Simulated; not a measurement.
# YAu: a two-dimensional strain map, part 2 of 2

This session takes YAu and sets out to map the energy over biaxial and axial strain.

DFT r2SCAN, scalar-relativistic, plane waves, PAW. The steps go on from the part before.

### 10 Point p = 0.050, q = 0.000

Input file input.yaml:

```yaml
crystal:
  lattice:
    - [3.73695, 0.0, 0.0]
    - [0.0, 3.73695, 0.0]
    - [0.0, 0.0, 3.559]
  atoms:
    - { symbol: "Y", position: [0.5, 0.5, 0.5] }
    - { symbol: Au, position: [0.0, 0.0, 0.0] }
basis:
  ecutwfc: 500
kpoints:
  mp_grid: { grid: [14, 14, 14] }
hamiltonian:
  xc: r2scan
scf:
  occupations: { method: gaussian, width: 0.15 }
output:
  forces: true
  stress: true
  eigenvalues: true
  write_density: true
  write_potential: true
  elf: true
  volumetric_format: npy
```

On the command line:

```
> dft run input.yaml --threads 1 --pin off --max-ram 2560MiB --backend cpu --events-out ev --progress --plain --runs-dir out
```

Output:

```text
Warning: RAYON_NUM_THREADS=1 ignored (pool sized by the plan → 1); use --threads N
Engine: dft, aarch64-unknown-linux-gnu
Pseudopotentials: kind: paw
Pseudopotential: Y, paw, valence charge 11, recommended cutoff 500 eV (meta_gga), Y.paw
Pseudopotential: Au, paw, valence charge 19, recommended cutoff 500 eV (meta_gga), Au.paw
Functional definition: r2SCAN
  parameter k0 = 0.174
  parameter k1 = 0.065
  parameter a1 = 4.9479
  exchange = r2scan_x(k0 = k0, k1 = k1, a1 = a1)
  correlation = r2scan_c
Crystal: 2 atoms, lattice volume = 49.701 Å³
Basis set: ecut = 500 eV, 1277 PW (Γ), exchange–correlation on 120×120×108 points (64 copies of the dense FFT grid, shifted against one another)
Bands: 19, of which v1, the nominal top of the filled ones, is band 15 counted from 1 (14 counted from 0)
Symmetry: 16 space group operations
Space group: P4/mmm (ITA 123), of the structure as read, at distance tolerance 3.7e-5 Å
k-points: 288 of 2744
Non-local potential: Y, projectors of the file, l = 0: 3, l = 1: 2, l = 2: 2, l = 3: 1
Non-local potential: Au, projectors of the file, l = 0: 3, l = 1: 2, l = 2: 2, l = 3: 1
PAW form: soft (Blöchl's): semilocal exchange-correlation on the pseudo side does not see the compensation charge
PAW frozen core: Y, regenerated for the run's functional (the file was generated under x = pbe(κ = 0.804, μ = 0.2195149727645171), c = pbe(β = 0.06672455060314922))
PAW frozen core: Au, regenerated for the run's functional (the file was generated under x = pbe(κ = 0.804, μ = 0.2195149727645171), c = pbe(β = 0.06672455060314922))
PAW one-centre angular grid: Y, 590 points (default); XC on 160 Gauss nodes
PAW one-centre angular grid: Au, 590 points (default); XC on 160 Gauss nodes
Initial density: superposition of atomic densities (neutral atoms: chi_scale 0, normalization atom), corrected by the library's trained network
Initial wavefunctions: pseudopotential atomic-orbital guess
Functional: x = r2scan, c = r2scan; τ floored in thin density (d = 2e-4 eV/Å³)
SCF iter   1: F=—  HF=-17025.001677 eV  |F-HF|=—  |Δ(HF+E_count)|=         —  Δρ=1.06e-2  dr2=1.22e-1  dr2_τ=1.98e-2  ethr=1.77e-3  ⟨swp⟩=4.7  Hψ=21769  notcnv=0
preconditioner: auto → Kerker (q_TF=auto, 2.508 Å⁻¹)  [metal: Δε(μ)=0.004 eV  Ē_g=6.691 eV  σ=0.150 eV  W_gap=0.02  n_scr=18 (ndim 8)  ℏωp=19.7 eV  f_vac=0.000  D(μ)=1.01/eV (n_scr^D=6)]
SCF iter   2: F=—  HF=-17025.010853 eV  |F-HF|=—  |Δ(HF+E_count)|=   9.18e-3  Δρ=4.98e-3  dr2=3.08e-2  dr2_τ=1.80e-3  ethr=4.05e-4  ⟨swp⟩=1.6  Hψ=8037  notcnv=0
SCF iter   3: F=—  HF=-17025.005857 eV  |F-HF|=—  |Δ(HF+E_count)|=   5.00e-3  Δρ=2.22e-3  dr2=4.53e-3  dr2_τ=2.14e-4  ethr=1.03e-4  ⟨swp⟩=2.2  Hψ=7486  notcnv=0
SCF iter   4: F=—  HF=-17025.005579 eV  |F-HF|=—  |Δ(HF+E_count)|=   2.79e-4  Δρ=5.59e-4  dr2=2.12e-4  dr2_τ=1.35e-5  ethr=1.51e-5  ⟨swp⟩=2.2  Hψ=8396  notcnv=0
SCF iter   5: F=—  HF=-17025.005664 eV  |F-HF|=—  |Δ(HF+E_count)|=   8.54e-5  Δρ=1.28e-4  dr2=5.35e-6  dr2_τ=2.64e-7  ethr=7.08e-7  ⟨swp⟩=2.1  Hψ=8619  notcnv=0
SCF iter   6: F=—  HF=-17025.005670 eV  |F-HF|=—  |Δ(HF+E_count)|=   5.55e-6  Δρ=3.74e-5  dr2=7.19e-7  dr2_τ=2.95e-8  ethr=1.78e-8  ⟨swp⟩=2.8  Hψ=9724  notcnv=0  defer=11
SCF iter   7: F=-17025.005671 eV  HF=-17025.005671 eV  |F-HF|=1.86e-8  |Δ(HF+E_count)|=   1.24e-6  Δρ=8.79e-6  dr2=6.00e-8  dr2_τ=4.70e-9  ethr=3.33e-10  ⟨swp⟩=10.4  Hψ=38826  notcnv=0
SCF 1 converged in 7 iterations: F = -17025.005671 eV  dr2 = 6.00e-8
SCF converged after 7 iterations
Free energy (F): -17025.005671 eV
Harris-Foulkes:  -17025.005671 eV  (|F-HF|=1.86e-8)
Internal energy: -17024.993911 eV  (E = F + TS)
E sigma→0 (E₀):  -17024.999791 eV
Entropy (-TS):   -0.011760 eV (-5.880 meV/atom)
Fermi energy:    13.490747 eV
--- Per-component energies (eV) ---
  E_band       = -459.036980
  E_kinetic    = 906.403519
  E_local      = -2954.681452  (includes V_loc(G=0)·N_el)
  E_nonlocal   = 121.522719
  E_hartree    = 1193.382561
  E_xc         = -386.398749
  E_vxc        = -530.358749  (∫ρ·V_xc dr)
  E_paw        = -12570.865249  (= ΣΔE_a)
  E_vpaw       = -422.639594  (= ΣTr[D̂ρ^β])
  E_aug_tail   = 0.000725  (compensation charges beyond the density's cutoff)
  E_vtau       = 33.961694  (kinetic-family band-sum trace: ∫τ·v_τ [+ j·A + Jᵃ·Aᵃ] dr)
  E_ewald      = -3334.027709
  E_core_change = -0.330277  (= ΣΔE_core)
  E_smearing   = -0.011760  (= −TS)
  E_closure    = 0.000000  (closes the sum)
  Σ components = -17025.005671   (vs F -17025.005671, Δ=0.00e0)
--- Forces (eV/Å), atoms counted from 1 ---
  atom   1  Y      0.00000000     0.00000000     0.00000000
  atom   2  Au    -0.00000000     0.00000000     0.00000000
  max |Σ_I F_I| component: 1.18e-30 eV/Å
--- Stress (GPa, compression-positive) ---
       -6.927728       0.000000       0.000000
        0.000000      -6.927728       0.000000
        0.000000       0.000000      -4.067096
  P = ⅓ Tr σ = -5.9742 GPa (-59.742 kbar)
--- Band table (eV; the first three rows and the last of 288) ---
  k-point 0: bands = ["-94.6293", "-45.4360", "-45.4360", "-45.4231", "-31.4609", "-10.6553", "-10.6553", "-10.6123", "6.0030", "7.9847", "7.9851", "8.9661", "9.1043", "9.1043", "14.3823", "14.6635", "17.6808", "17.8141", "17.8141"]
  k-point 1: bands = ["-94.6293", "-45.4360", "-45.4360", "-45.4236", "-31.4597", "-10.6540", "-10.6540", "-10.6294", "6.0871", "8.0033", "8.0275", "8.9742", "9.0890", "9.0890", "14.4093", "14.6327", "17.2827", "17.2827", "17.6579"]
  k-point 2: bands = ["-94.6293", "-45.4359", "-45.4359", "-45.4248", "-31.4562", "-10.6770", "-10.6502", "-10.6502", "6.3332", "8.0563", "8.1506", "8.9969", "9.0468", "9.0468", "14.4288", "14.5450", "16.5682", "16.5682", "17.5939"]
  k-point 287: bands = ["-94.6291", "-45.4394", "-45.4394", "-45.4312", "-31.4118", "-10.8872", "-10.8002", "-10.8002", "8.4402", "8.4402", "8.5088", "9.6395", "9.7603", "11.8504", "11.8504", "12.0282", "13.2659", "18.4901", "18.7565"]
```

Run time: 39 s. Hardware: 1 thread of Arm Neoverse V2, shared host; peak memory 0.62 GiB.

Density in a lattice plane of the grid's cell (edges 3.74 and 3.56 Å, at 0.000 of the third edge), which holds Au.

Values in e/Å³, 12 rows by 12 columns:
```
11.44  8.61  3.99  0.99  0.31  0.15  0.12  0.15  0.31  0.99  3.99  8.61
 5.71  4.25  1.75  0.56  0.23  0.13  0.11  0.13  0.23  0.56  1.75  4.25
 1.66  1.22  0.61  0.30  0.17  0.11  0.10  0.11  0.17  0.30  0.61  1.22
 0.40  0.35  0.25  0.17  0.12  0.09  0.08  0.09  0.12  0.17  0.25  0.35
 0.19  0.17  0.15  0.12  0.09  0.07  0.07  0.07  0.09  0.12  0.15  0.17
 0.13  0.13  0.12  0.10  0.08  0.07  0.06  0.07  0.08  0.10  0.12  0.13
 0.19  0.17  0.15  0.12  0.09  0.07  0.07  0.07  0.09  0.12  0.15  0.17
 0.40  0.35  0.25  0.17  0.12  0.09  0.08  0.09  0.12  0.17  0.25  0.35
 1.66  1.22  0.61  0.30  0.17  0.11  0.10  0.11  0.17  0.30  0.61  1.22
 5.71  4.25  1.75  0.56  0.23  0.13  0.11  0.13  0.23  0.56  1.75  4.25
11.44  8.61  3.99  0.99  0.31  0.15  0.12  0.15  0.31  0.99  3.99  8.61
15.09 11.16  5.23  1.28  0.34  0.16  0.12  0.16  0.34  1.28  5.23 11.16
```
Columns run along the first of these edges and rows up along the second, over one cell in 12 and 12 even steps from the bottom left corner. Atoms in the plane (fractional): Au at (0.00, 0.00).

ELF in the same plane.

Ten even steps from '0' (0.09) to '9' (0.81):
```
987665432222222223456678
777654333322222333345677
666554333333333333345566
555443333333333333334455
444333333332223333333344
333333333322222333333333
222333333221112233333322
222233332110001123333222
222223221100000112232222
222222221000000012222222
222223221100000112232222
222233332110001123333222
222333333221112233333322
333333333322222333333333
444333333332223333333344
555443333333333333334455
666554333333333333345566
777654333322222333345677
987665432222222223456678
998765432222222223456789
```
Columns run along the first of these edges and rows up along the second, over one cell in 24 and 20 even steps from the bottom left corner. Atoms in the plane (fractional): Au at (0.00, 0.00).

Both are smooth fields of the valence electrons: close to the nuclei they are not physical.

### 11 Point p = 0.050, q = 0.050

input.yaml, as its differences from that of step 10:

```diff
@@ -4,3 +4,3 @@
     - [0.0, 3.73695, 0.0]
-    - [0.0, 0.0, 3.559]
+    - [0.0, 0.0, 3.73695]
   atoms:
@@ -20,5 +20 @@
   eigenvalues: true
-  write_density: true
-  write_potential: true
-  elf: true
-  volumetric_format: npy
```

On the command line:

```
> dft run input.yaml --threads 1 --pin off --max-ram 2560MiB --backend cpu --events-out ev --progress --plain --runs-dir out
```

Output, shortened:

```text
Warning: RAYON_NUM_THREADS=1 ignored (pool sized by the plan → 1); use --threads N
[...]
[... 4 set-up lines as earlier in the session ...]
[...]
Crystal: 2 atoms, lattice volume = 52.186 Å³
[...]
--- Stress (GPa, compression-positive) ---
       -8.793645       0.000000       0.000000
        0.000000      -8.793645       0.000000
        0.000000       0.000000      -8.793645
  P = ⅓ Tr σ = -8.7936 GPa (-87.936 kbar)
--- Band table (eV; the first three rows and the last of 120) ---
  k-point 0: bands = ["-95.2870", "-46.0901", "-46.0901", "-46.0901", "-32.4031", "-11.5825", "-11.5825", "-11.5825", "5.4504", "7.4338", "7.4338", "8.3976", "8.3976", "8.3976", "13.7014", "13.7014", "16.7454", "16.7454", "16.7454"]
[...]
```

Wall time 14 s (1 thread of Arm Neoverse V2, shared host); peak memory 0.52 GiB.

### 12 Point p = -0.050, q = -0.025

input.yaml, as its differences from that of step 11:

```diff
@@ -2,5 +2,5 @@
   lattice:
-    - [3.73695, 0.0, 0.0]
-    - [0.0, 3.73695, 0.0]
-    - [0.0, 0.0, 3.73695]
+    - [3.38105, 0.0, 0.0]
+    - [0.0, 3.38105, 0.0]
+    - [0.0, 0.0, 3.470025]
   atoms:
@@ -20 +20,5 @@
   eigenvalues: true
+  write_density: true
+  write_potential: true
+  elf: true
+  volumetric_format: npy
```

On the command line:

```
> dft run input.yaml --threads 1 --pin off --max-ram 2560MiB --backend cpu --events-out ev --progress --plain --runs-dir out
```

Output, shortened:

```text
Warning: RAYON_NUM_THREADS=1 ignored (pool sized by the plan → 1); use --threads N
[...]
[... 4 set-up lines as earlier in the session ...]
[...]
Crystal: 2 atoms, lattice volume = 39.668 Å³
[...]
--- Stress (GPa, compression-positive) ---
       20.026321       0.000000       0.000000
        0.000000      20.026321       0.000000
        0.000000       0.000000      19.194279
  P = ⅓ Tr σ = 19.7490 GPa (197.490 kbar)
--- Band table (eV; the first three rows and the last of 288) ---
  k-point 0: bands = ["-91.1142", "-41.9322", "-41.9256", "-41.9256", "-26.6257", "-5.8327", "-5.7871", "-5.7871", "9.0635", "10.8461", "10.8499", "12.4819", "12.4819", "12.5813", "18.8406", "19.0250", "23.0464", "23.0464", "23.1237"]
[...]
```

Wall time 33 s (1 thread of Arm Neoverse V2, shared host); peak memory 0.54 GiB.

Density in a lattice plane of the grid's cell (edges 3.38 and 3.47 Å, at 0.000 of the third edge), which holds Au.

Values in e/Å³, 12 rows by 12 columns:
```
11.60  9.14  4.87  1.54  0.48  0.23  0.19  0.23  0.48  1.54  4.87  9.14
 5.96  4.68  2.29  0.79  0.35  0.21  0.17  0.21  0.35  0.79  2.29  4.68
 1.86  1.45  0.79  0.42  0.25  0.17  0.15  0.17  0.25  0.42  0.79  1.45
 0.47  0.42  0.32  0.24  0.17  0.13  0.12  0.13  0.17  0.24  0.32  0.42
 0.24  0.22  0.20  0.16  0.13  0.11  0.10  0.11  0.13  0.16  0.20  0.22
 0.17  0.17  0.16  0.14  0.11  0.10  0.09  0.10  0.11  0.14  0.16  0.17
 0.24  0.22  0.20  0.16  0.13  0.11  0.10  0.11  0.13  0.16  0.20  0.22
 0.47  0.42  0.32  0.24  0.17  0.13  0.12  0.13  0.17  0.24  0.32  0.42
 1.86  1.45  0.79  0.42  0.25  0.17  0.15  0.17  0.25  0.42  0.79  1.45
 5.96  4.68  2.29  0.79  0.35  0.21  0.17  0.21  0.35  0.79  2.29  4.68
11.60  9.14  4.87  1.54  0.48  0.23  0.19  0.23  0.48  1.54  4.87  9.14
15.13 11.75  6.27  2.03  0.55  0.24  0.20  0.24  0.55  2.03  6.27 11.75
```
Columns run along the first of these edges and rows up along the second, over one cell in 12 and 12 even steps from the bottom left corner. Atoms in the plane (fractional): Au at (0.00, 0.00).

ELF in the same plane.

Ten even steps from ' ' (0.06) to '@' (0.81):
```
@@%%%%##**++++----------------------++++**##%%%%
######****++==----------------------==++****####
********++====----------------------====++******
**++++++====----====----------====----====++++++
==========----======----------======----========
------------======----::::::----======----------
----------======--::::......::::--======--------
----------==----::....      ....::----==--------
--------------::....          ....::------------
--------------::..              ..::------------
--------------::....          ....::------------
----------==----::....      ....::----==--------
----------======--::::......::::--======--------
------------======----::::::----======----------
==========----======----------======----========
**++++++====----====----------====----====++++++
********++====----------------------====++******
######****++==----------------------==++****####
@@%%%%##**++++----------------------++++**##%%%%
@@@@%%##****++==------------------==++****##%%@@
```
Columns run along the first of these edges and rows up along the second, over one cell in 24 and 20 even steps from the bottom left corner. Atoms in the plane (fractional): Au at (0.00, 0.00).

Both are smooth fields of the valence electrons: close to the nuclei they are not physical.

### 13 At p = -0.050, q = 0.025

input.yaml, as its differences from that of step 12:

```diff
@@ -4,3 +4,3 @@
     - [0.0, 3.38105, 0.0]
-    - [0.0, 0.0, 3.470025]
+    - [0.0, 0.0, 3.647975]
   atoms:
@@ -20,5 +20 @@
   eigenvalues: true
-  write_density: true
-  write_potential: true
-  elf: true
-  volumetric_format: npy
```

On the command line:

```
> dft run input.yaml --threads 1 --pin off --max-ram 2560MiB --backend cpu --events-out ev --progress --plain --runs-dir out
```

Output, shortened:

```text
[...]
SCF converged after 7 iterations
Free energy (F): -17024.915097 eV
[...]
E sigma→0 (E₀):  -17024.909643 eV
Entropy (-TS):   -0.010907 eV (-5.454 meV/atom)
Fermi energy:    16.714714 eV
[...]
--- Forces (eV/Å), atoms counted from 1 ---
  atom   1  Y     -0.00000000    -0.00000000     0.00000000
  atom   2  Au     0.00000000    -0.00000000     0.00000000
[...]
--- Stress (GPa, compression-positive) ---
       13.034813       0.000000       0.000000
        0.000000      13.034813       0.000000
        0.000000       0.000000       8.705158
  P = ⅓ Tr σ = 11.5916 GPa (115.916 kbar)
--- Band table (eV; the first three rows and the last of 288) ---
  k-point 0: bands = ["-91.9613", "-42.7879", "-42.7606", "-42.7606", "-27.7724", "-7.0171", "-6.9117", "-6.9117", "8.3015", "10.1590", "10.1800", "11.6153", "11.6153", "11.8744", "17.6061", "18.0548", "21.7520", "21.7520", "21.7932"]
[...]
```

Wall time 26 s (1 thread of Arm Neoverse V2, shared host); peak memory 0.56 GiB.

### 14 p = -0.025, q = -0.050

input.yaml, as its differences from that of step 13:

```diff
@@ -2,5 +2,5 @@
   lattice:
-    - [3.38105, 0.0, 0.0]
-    - [0.0, 3.38105, 0.0]
-    - [0.0, 0.0, 3.647975]
+    - [3.470025, 0.0, 0.0]
+    - [0.0, 3.470025, 0.0]
+    - [0.0, 0.0, 3.38105]
   atoms:
@@ -20 +20,5 @@
   eigenvalues: true
+  write_density: true
+  write_potential: true
+  elf: true
+  volumetric_format: npy
```

On the command line:

```
> dft run input.yaml --threads 1 --pin off --max-ram 2560MiB --backend cpu --events-out ev --progress --plain --runs-dir out
```

Output, shortened:

```text
Warning: RAYON_NUM_THREADS=1 ignored (pool sized by the plan → 1); use --threads N
[...]
[... 4 set-up lines as earlier in the session ...]
[...]
Crystal: 2 atoms, lattice volume = 40.711 Å³
[...]
--- Stress (GPa, compression-positive) ---
       15.085314       0.000000       0.000000
        0.000000      15.085314      -0.000000
        0.000000      -0.000000      16.312610
  P = ⅓ Tr σ = 15.4944 GPa (154.944 kbar)
--- Band table (eV; the first three rows and the last of 288) ---
  k-point 0: bands = ["-91.5586", "-42.3724", "-42.3724", "-42.3645", "-27.2244", "-6.4184", "-6.4184", "-6.3754", "8.6637", "10.4912", "10.4948", "12.0117", "12.1134", "12.1134", "18.2862", "18.4774", "22.3525", "22.4314", "22.4314"]
[...]
```

It took 34 s on 1 thread of Arm Neoverse V2, shared host; peak memory 0.55 GiB.

Density in a lattice plane of the grid's cell (edges 3.47 and 3.38 Å, at 0.000 of the third edge), which holds Au.

Values in e/Å³, 12 rows by 12 columns:
```
11.75  9.14  4.68  1.44  0.42  0.22  0.16  0.22  0.42  1.44  4.68  9.14
 6.27  4.87  2.29  0.79  0.31  0.19  0.16  0.19  0.31  0.79  2.29  4.87
 2.03  1.54  0.78  0.41  0.23  0.16  0.13  0.16  0.23  0.41  0.78  1.54
 0.55  0.48  0.35  0.24  0.16  0.12  0.11  0.12  0.16  0.24  0.35  0.48
 0.24  0.23  0.20  0.16  0.12  0.10  0.09  0.10  0.12  0.16  0.20  0.23
 0.19  0.19  0.17  0.14  0.11  0.09  0.08  0.09  0.11  0.14  0.17  0.19
 0.24  0.23  0.20  0.16  0.12  0.10  0.09  0.10  0.12  0.16  0.20  0.23
 0.55  0.48  0.35  0.24  0.16  0.12  0.11  0.12  0.16  0.24  0.35  0.48
 2.03  1.54  0.78  0.41  0.23  0.16  0.13  0.16  0.23  0.41  0.78  1.54
 6.27  4.87  2.29  0.79  0.31  0.19  0.16  0.19  0.31  0.79  2.29  4.87
11.75  9.14  4.68  1.44  0.42  0.22  0.16  0.22  0.42  1.44  4.68  9.14
15.13 11.60  5.96  1.86  0.47  0.23  0.17  0.23  0.47  1.86  5.96 11.60
```
Columns run along the first of these edges and rows up along the second, over one cell in 12 and 12 even steps from the bottom left corner. Atoms in the plane (fractional): Au at (0.00, 0.00).

ELF in the same plane.

Values, 12 rows by 12 columns:
```
0.69 0.62 0.53 0.41 0.31 0.32 0.32 0.32 0.31 0.41 0.53 0.62
0.57 0.54 0.46 0.36 0.34 0.34 0.33 0.34 0.34 0.36 0.46 0.54
0.45 0.42 0.36 0.35 0.38 0.33 0.29 0.33 0.38 0.35 0.36 0.42
0.32 0.32 0.34 0.37 0.35 0.25 0.18 0.25 0.35 0.37 0.34 0.32
0.30 0.31 0.34 0.33 0.25 0.14 0.09 0.14 0.25 0.33 0.34 0.31
0.30 0.31 0.33 0.30 0.20 0.10 0.06 0.10 0.20 0.30 0.33 0.31
0.30 0.31 0.34 0.33 0.25 0.14 0.09 0.14 0.25 0.33 0.34 0.31
0.32 0.32 0.34 0.37 0.35 0.25 0.18 0.25 0.35 0.37 0.34 0.32
0.45 0.42 0.36 0.35 0.38 0.33 0.29 0.33 0.38 0.35 0.36 0.42
0.57 0.54 0.46 0.36 0.34 0.34 0.33 0.34 0.34 0.36 0.46 0.54
0.69 0.62 0.53 0.41 0.31 0.32 0.32 0.32 0.31 0.41 0.53 0.62
0.81 0.69 0.56 0.43 0.31 0.31 0.31 0.31 0.31 0.43 0.56 0.69
```
Columns run along the first of these edges and rows up along the second, over one cell in 12 and 12 even steps from the bottom left corner. Atoms in the plane (fractional): Au at (0.00, 0.00).

Both are smooth fields of the valence electrons: close to the nuclei they are not physical.

### 15 Results of the scan

Energy above the undisturbed cell in meV/atom; points alike by symmetry are filled in, and a dash was not computed:

```
 p \ q  -0.050  -0.025  0.000  0.025  0.050
-0.050   241.3   171.9  119.6   84.1   63.8
-0.025   114.8       –      –      –      –
 0.000    42.8       –    0.0      –    7.5
 0.025       –       –      –      –      –
 0.050    32.5       –   38.8      –   89.8
```

Pressure in GPa:

```csv
p \ q,-0.050,-0.025,0.000,0.025,0.050
-0.050,24.5,19.7,15.4,11.6,8.2
-0.025,15.5,–,–,–,–
0.000,8.2,–,2.3,–,-2.4
0.025,–,–,–,–,–
0.050,-2.1,–,-6.0,–,-8.8
```

### 16 What came out

The summary covers parts 1 to 2.

```
                         quantity                                        value
                    highest point  241.3 meV/atom at (p, q) = (-0.050, -0.050)
lowest point away from the origin               7.5 meV/atom at (0.000, 0.050)
```

The undisturbed cell is the lowest computed point. At |p| = |q| = 0.050, points where p and q have the same sign cost 165.5 meV/atom on average, those of opposite sign 48.1: stretching in the plane is cheaper with a contraction along z. The runs treat Au without spin-orbit coupling.
